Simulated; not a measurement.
Program: an electronic-structure code.

Input:

```yaml
crystal:
  lattice:
    - [5.39138, 0.0, 0.0]
    - [-2.69569, 4.669072, 0.0]
    - [0.0, 0.0, 7.32957]
  atoms:
    - { symbol: Mg, position: [0.25370875, -0.017879, 0.4648517] }
    - { symbol: Mg, position: [-0.08272573, 0.30677545, 0.48484052] }
    - { symbol: Mg, position: [0.60398421, 0.61976889, 0.45530992] }
    - { symbol: Si, position: [0.39158818, 0.67822596, 0.06624558] }
    - { symbol: Si, position: [0.73222319, 0.34296413, 0.06076555] }
    - { symbol: H, position: [-0.00093709, 0.71365766, 0.7451699] }
    - { symbol: H, position: [0.36561784, 0.35752724, 0.75144639] }
    - { symbol: H, position: [-0.25875851, -0.14055884, 0.20480525] }
    - { symbol: O, position: [0.34459075, 0.63304995, 0.28765693] }
    - { symbol: O, position: [0.73122775, 0.41747634, 0.28721316] }
    - { symbol: O, position: [0.57521803, -0.0029806, 0.98234181] }
    - { symbol: O, position: [0.0545158, 0.54118032, 0.9767834] }
    - { symbol: O, position: [0.59125225, 0.51502533, 0.95616197] }
    - { symbol: O, position: [0.58303108, -0.03014429, 0.57471404] }
    - { symbol: O, position: [-0.04209235, 0.67945012, 0.60239986] }
    - { symbol: O, position: [0.28180354, 0.32283606, 0.61624727] }
    - { symbol: O, position: [0.01971964, 0.03003174, 0.27016935] }
basis:
  ecutwfc: 420.0
kpoints:
  mp_grid: { grid: [2, 2, 1] }
hamiltonian:
  xc: pbesol
scf:
  occupations: { method: fermi_dirac, width: 0.05 }
  lower_state_search: "off"
  max_iter: 77
md:
  timestep: 0.5
  n_steps: 25
  ensemble: nve
  temperature: 2400.0
  initial_velocities: maxwell_boltzmann
  seed: 943478
  friction: 0.01
```

Run as:

```bash
$ dft run input.yaml --threads 1 --pin off --max-ram 3072MiB --backend cpu --events-out ev --progress --plain --runs-dir out
```

Problem. What does the program answer?

Solution. The program refused the input.

```
Error: invalid value for `md.friction`: only applies to ensemble: nvt_langevin or npt_langevin — drop it or switch ensemble
```

Cost: the PBEsol dynamics run behind this (17 atoms in its input) lasted 0.02 s of wall time on one thread of Intel Xeon Platinum 8488C (Sapphire Rapids). The host was shared, so the time is rough. The program was a development build.
